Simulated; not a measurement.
# GaH4+ (singlet): the correlation ladder at distance Ga1–H2 = 4.097 Å, cc-pVDZ

How much of the correlation energy of GaH4+ (singlet) does each wave-function method recover here?

The runs use an electronic-structure code, Gaussian basis; cc-pVDZ, core rule «outside noble gas», up to 14 orbitals frozen.

To be run: UHF; CCSD(T) on RHF; CCSD(T) on UHF; BCCD(T) on RHF; CISD; CCSDT(Q) on RHF; CCSDT(Q) on UHF; CASSCF and MRCISD+Q, 2 electrons in 2 orbitals; CASSCF and NEVPT2, 2 electrons in 2 orbitals; Full CI.

35 further runs of the same task are left out: 22 for a known fault of the program, 10 that didn't finish, 3 set aside as unsound or not needed.

## 1. What is computed

The geometry derives from a PBE0/def2-TZVP stationary point (not a proven minimum). One bond is set to the value named and the two fragments are kept rigid. No spin-orbit coupling is included. The filled d shell of Ga may be among the frozen orbitals whatever the setting's name suggests; the logs give the count.

5 atoms, charge 1, spin multiplicity 1.

Atoms are counted from 1 here; the program's logs count them from 0.

Bond lengths: Ga1–H4 1.527 Å, H3–H5 0.765 Å.

In the tables R marks a restricted determinant and U an unrestricted one; 'pair' is the active space of 2 electrons in 2 orbitals; energies count from the table's Hartree-Fock row.

## 2. UHF

in.yaml reads:

```yaml
crystal:
  periodic: [false, false, false]
  atoms:
    - {symbol: Ga, position_ang: [0.000000, -0.034963, -0.051912]}
    - {symbol: H, position_ang: [0.000000, 4.044111, -0.434749]}
    - {symbol: H, position_ang: [0.000000, 0.347559, 2.110172]}
    - {symbol: H, position_ang: [0.000000, -1.555636, -0.194633]}
    - {symbol: H, position_ang: [0.000000, -0.417485, 2.110172]}
basis:
  gaussian: {orbitals: cc-pVDZ}
total_charge: 1
magnetization: {spin_polarized: true, initial_magnetization: 0}
hamiltonian: {xc: hf}
output: {orbitals: {seedname: orbitals}}
```

On the command line:

```
$ dft run in.yaml --threads 1 --pin off --events-out ev --progress --plain --max-ram 2393MiB
```

Standard output:

```text
Functional definition: HF
  name "HF"
  cite "Fock, Z. Phys. 61, 126 (1930) doi:10.1007/BF01340294"
  parent pbe
  exchange = exact_x
  correlation = 0
492 factors; integrals over basis functions are off by at most 1.5e-3 eV
mean field evaluation 1: about -52378.9134 eV, gradient 8.1e0 eV
mean field evaluation 2: about -52378.9207 eV, gradient 8.1e0 eV
mean field evaluation 4: about -52381.3802 eV, gradient 3.7e0 eV
mean field evaluation 8: about -52381.5980 eV, gradient 3.4e-4 eV
mean field evaluation 16: about -52385.2591 eV, gradient 3.8e-2 eV
mean field evaluation 32: about -52367.1652 eV, gradient 1.5e1 eV
mean field -52385.25857240 eV, -1925.1227445323 hartree, gradient 7.1e-5 eV, S^2 1.013676; 2 other end points of the search recorded, 0 dependent functions left out
reference -52385.25857240 eV, -1925.1227445323 hartree; 17, 17 occupied and 30, 30 virtual orbitals, 492 factors
Total energy: -52385.25857240 eV, -1925.1227445323 hartree
```

Wall time 0.9 s (1 thread of Arm Neoverse V1, shared host).

From the report: ⟨S²⟩ of the determinant 1.014 (pure singlet: 0.00). The determinant is far from a pure spin state, so its energy mixes those of several spin states (harmless only where they are near-degenerate, as at dissociation).

The unrestricted solution breaks the spin symmetry, so the restricted determinant is unstable here.

## 3. CCSD(T) on RHF

in.yaml: that of step 2 with these lines changed.

```diff
@@ -11,4 +11,3 @@
 total_charge: 1
-magnetization: {spin_polarized: true, initial_magnetization: 0}
-hamiltonian: {xc: hf}
-output: {orbitals: {seedname: orbitals}}
+magnetization: {spin_polarized: false}
+correlation: {method: ccsd_t, electrons: outside_noble_gas}
```

The command is unchanged.

Standard output (excerpt; [...] marks lines left out):

```text
Functional definition: HF
  name "HF"
  cite "Fock, Z. Phys. 61, 126 (1930) doi:10.1007/BF01340294"
  parent pbe
[...]
492 factors; integrals over basis functions are off by at most 1.5e-3 eV
[...]
mean field -52381.59798996 eV, -1924.9882206088 hartree, gradient 9.1e-7 eV, S^2 0.000000; 3 other end points of the search recorded, 0 dependent functions left out; unrestricted orbitals would lower it
determinant -52381.59798996 eV, -1924.9882206088 hartree, with singles and doubles -52386.43387843 eV, -1925.1659362320 hartree
determinant -52380.34744071 eV, -1924.9422637712 hartree, with singles and doubles -52385.80418253 eV, -1925.1427953345 hartree
determinant -52379.07303932 eV, -1924.8954303841 hartree, with no singles and doubles
[...]
unrestricted determinant -52385.25857240 eV, -1925.1227445323 hartree, S^2 1.0137
14 core orbitals not correlated: weight in the atoms' cores, before any rotation towards them, 0.999 or more for the frozen orbitals, at most 0.001 for the correlated occupied ones
reference -52381.59798996 eV, -1924.9882206088 hartree; 3, 3 occupied and 30, 30 virtual orbitals, 492 factors
second order -3.67283407 eV of doubles, -0.00000000 eV of singles
cycle   1  -3.31082668 eV  change    -1.0e0 eV  update   1.5e-1
[...]
cycle  20  -5.54726316 eV  change    1.0e-7 eV  update   1.6e-7
perturbative correction -0.31082642 eV, -0.0114226603 hartree
WARN: these amplitudes may be one of several solutions (largest doubles amplitude 0.86, level shift 6.88 eV)
Total energy: -52387.45607954 eV, -1925.2035014301 hartree
```

Run time: 2 s. Hardware: 1 thread of Arm Neoverse V1, shared host.

From the report: correlation -5.8581 eV; T1 0.100; largest double amplitude 0.86. The report flags that the cluster equations may have other roots.

## 4. CCSD(T) on UHF

in.yaml: that of step 3 with these lines changed.

```diff
@@ -11,3 +11,3 @@
 total_charge: 1
-magnetization: {spin_polarized: false}
+magnetization: {spin_polarized: true, initial_magnetization: 0}
 correlation: {method: ccsd_t, electrons: outside_noble_gas}
```

Launched as before.

Standard output (excerpt; [...] marks lines left out):

```text
Functional definition: HF
  name "HF"
  cite "Fock, Z. Phys. 61, 126 (1930) doi:10.1007/BF01340294"
  parent pbe
[...]
492 factors; integrals over basis functions are off by at most 1.5e-3 eV
[...]
mean field -52385.25857240 eV, -1925.1227445323 hartree, gradient 2.3e-6 eV, S^2 1.013676; 7 other end points of the search recorded, 0 dependent functions left out
determinant -52385.25857240 eV, -1925.1227445323 hartree, with singles and doubles -52387.38310658 eV, -1925.2008197230 hartree
determinant -52381.76335652 eV, -1924.9942977175 hartree, with singles and doubles -52383.88079002 eV, -1925.0721119637 hartree
determinant -52381.59798996 eV, -1924.9882206088 hartree, with singles and doubles -52386.51807767 eV, -1925.1690304971 hartree
14 core orbitals not correlated: weight in the atoms' cores, before any rotation towards them, 0.998 or more for the frozen orbitals, at most 0.001 for the correlated occupied ones
reference -52385.25857240 eV, -1925.1227445323 hartree; 3, 3 occupied and 30, 30 virtual orbitals, 492 factors
second order -1.54203927 eV of doubles, -0.00000000 eV of singles
cycle   1  -2.08713207 eV  change   -1.1e-1 eV  update   1.4e-2
[...]
cycle  13  -2.09074670 eV  change    5.3e-7 eV  update   4.9e-6
perturbative correction -0.01947953 eV, -0.0007158594 hartree
Total energy: -52387.36879863 eV, -1925.2002939159 hartree
```

Wall time 4.2 s (1 thread of Arm Neoverse V1, shared host).

From the report: ⟨S²⟩ of the determinant 1.014 (pure singlet: 0.00); correlation -2.1102 eV; T1 0.014; largest double amplitude 0.04. The determinant is far from a pure spin state, so its energy mixes those of several spin states (harmless only where they are near-degenerate, as at dissociation).

## 5. BCCD(T) on RHF

in.yaml: that of step 4 with these lines changed.

```diff
@@ -11,3 +11,3 @@
 total_charge: 1
-magnetization: {spin_polarized: true, initial_magnetization: 0}
-correlation: {method: ccsd_t, electrons: outside_noble_gas}
+magnetization: {spin_polarized: false}
+correlation: {method: bccd_t, electrons: outside_noble_gas}
```

The command is unchanged.

Standard output (excerpt; [...] marks lines left out):

```text
Functional definition: HF
  name "HF"
  cite "Fock, Z. Phys. 61, 126 (1930) doi:10.1007/BF01340294"
  parent pbe
[...]
492 factors; integrals over basis functions are off by at most 1.5e-3 eV
[...]
mean field -52381.59798996 eV, -1924.9882206088 hartree, gradient 9.1e-7 eV, S^2 0.000000; 3 other end points of the search recorded, 0 dependent functions left out; unrestricted orbitals would lower it
determinant -52381.59798996 eV, -1924.9882206088 hartree, with singles and doubles -52386.43387843 eV, -1925.1659362320 hartree
determinant -52380.34744071 eV, -1924.9422637712 hartree, with singles and doubles -52385.80418253 eV, -1925.1427953345 hartree
determinant -52379.07303932 eV, -1924.8954303841 hartree, with no singles and doubles
[...]
unrestricted determinant -52385.25857240 eV, -1925.1227445323 hartree, S^2 1.0137
14 core orbitals not correlated: weight in the atoms' cores, before any rotation towards them, 0.999 or more for the frozen orbitals, at most 0.001 for the correlated occupied ones
reference -52381.59798996 eV, -1924.9882206088 hartree; 3, 3 occupied and 30, 30 virtual orbitals, 492 factors
second order -3.67283407 eV of doubles, -0.00000000 eV of singles
cycle   1  -3.35567559 eV  change    -1.1e0 eV  update   1.5e-1
[...]
cycle  20  -5.55281092 eV  change    8.0e-7 eV  update   3.1e-7
perturbative correction -0.28435360 eV, -0.0104498020 hartree
WARN: these amplitudes may be one of several solutions (largest doubles amplitude 0.80, level shift 6.88 eV)
Total energy: -52387.43515448 eV, -1925.2027324483 hartree
```

Wall time 2.4 s (1 thread of Arm Neoverse V1, shared host).

From the report: correlation -5.8372 eV; largest double amplitude 0.80. The report flags that the cluster equations may have other roots.

## 6. CISD

in.yaml: that of step 5 with these lines changed.

```diff
@@ -11,3 +11,2 @@
 total_charge: 1
-magnetization: {spin_polarized: false}
-correlation: {method: bccd_t, electrons: outside_noble_gas}
+correlation: {active_space: {ras: {orbitals: [3, 0, 30], electrons: 6, max_holes: 2, max_particles: 2}, fixed_orbitals: true}}
```

Launched as before.

Standard output:

```text
Functional definition: HF
  name "HF"
  cite "Fock, Z. Phys. 61, 126 (1930) doi:10.1007/BF01340294"
  parent pbe
  exchange = exact_x
  correlation = 0
492 factors; integrals over basis functions are off by at most 1.5e-3 eV
mean field evaluation 1: about -52378.9134 eV, gradient 1.1e1 eV
mean field evaluation 2: about -52378.9207 eV, gradient 1.1e1 eV
mean field evaluation 4: about -52381.3802 eV, gradient 5.2e0 eV
mean field evaluation 8: about -52381.5977 eV, gradient 2.1e-1 eV
mean field evaluation 16: about -52380.3478 eV, gradient 9.1e-2 eV
mean field -52381.59798996 eV, -1924.9882206088 hartree, gradient 9.1e-7 eV, S^2 0.000000; 2 other end points of the search recorded, 0 dependent functions left out
reference -52381.59798996 eV, -1924.9882206088 hartree; 17, 17 occupied and 30, 30 virtual orbitals, 492 factors
state -52386.41335411 eV, -1925.1651819771 hartree
Total energy: -52386.41335411 eV, -1925.1651819771 hartree
```

Run time: 0.84 s. Hardware: 1 thread of Arm Neoverse V1, shared host.

From the report: 6,619 determinants.

## 7. CCSDT(Q) on RHF

in.yaml: that of step 6 with these lines changed.

```diff
@@ -11,2 +11,3 @@
 total_charge: 1
-correlation: {active_space: {ras: {orbitals: [3, 0, 30], electrons: 6, max_holes: 2, max_particles: 2}, fixed_orbitals: true}}
+magnetization: {spin_polarized: false}
+correlation: {method: ccsdt_q, electrons: outside_noble_gas}
```

Launched as before.

Standard output (excerpt; [...] marks lines left out):

```text
Functional definition: HF
  name "HF"
  cite "Fock, Z. Phys. 61, 126 (1930) doi:10.1007/BF01340294"
  parent pbe
[...]
882 factors; integrals over basis functions are off by at most 2.3e-7 eV
[...]
mean field -52381.59801403 eV, -1924.9882214932 hartree, gradient 1.2e-6 eV, S^2 0.000000; 3 other end points of the search recorded, 0 dependent functions left out; unrestricted orbitals would lower it
determinant -52381.59801403 eV, -1924.9882214932 hartree, with singles and doubles -52386.43392749 eV, -1925.1659380350 hartree
determinant -52380.34749301 eV, -1924.9422656932 hartree, with singles and doubles -52385.80426395 eV, -1925.1427983266 hartree
determinant -52379.07312378 eV, -1924.8954334880 hartree, with no singles and doubles
[...]
unrestricted determinant -52385.25865353 eV, -1925.1227475134 hartree, S^2 1.0137
14 core orbitals not correlated: weight in the atoms' cores, before any rotation towards them, 0.999 or more for the frozen orbitals, at most 0.001 for the correlated occupied ones
reference -52381.59801403 eV, -1924.9882214932 hartree; 3, 3 occupied and 30, 30 virtual orbitals, 882 factors
second order -3.67295099 eV of doubles, -0.00000000 eV of singles
cycle   1  -3.31085358 eV  change    -1.0e0 eV  update   1.5e-1
[...]
cycle  24  -5.78275240 eV  change   -6.2e-8 eV  update   8.3e-8
perturbative correction 0.00522684 eV, 0.0001920827 hartree
WARN: these amplitudes may be one of several solutions (largest doubles amplitude 0.92, level shift 6.88 eV)
Total energy: -52387.37553959 eV, -1925.2005416414 hartree
```

It took 5.5 s on 1 thread of Arm Neoverse V1, shared host.

From the report: correlation -5.7775 eV; T1 0.108; largest double amplitude 0.92. The report flags that the cluster equations may have other roots.

(Continued in part 2 of 2.)
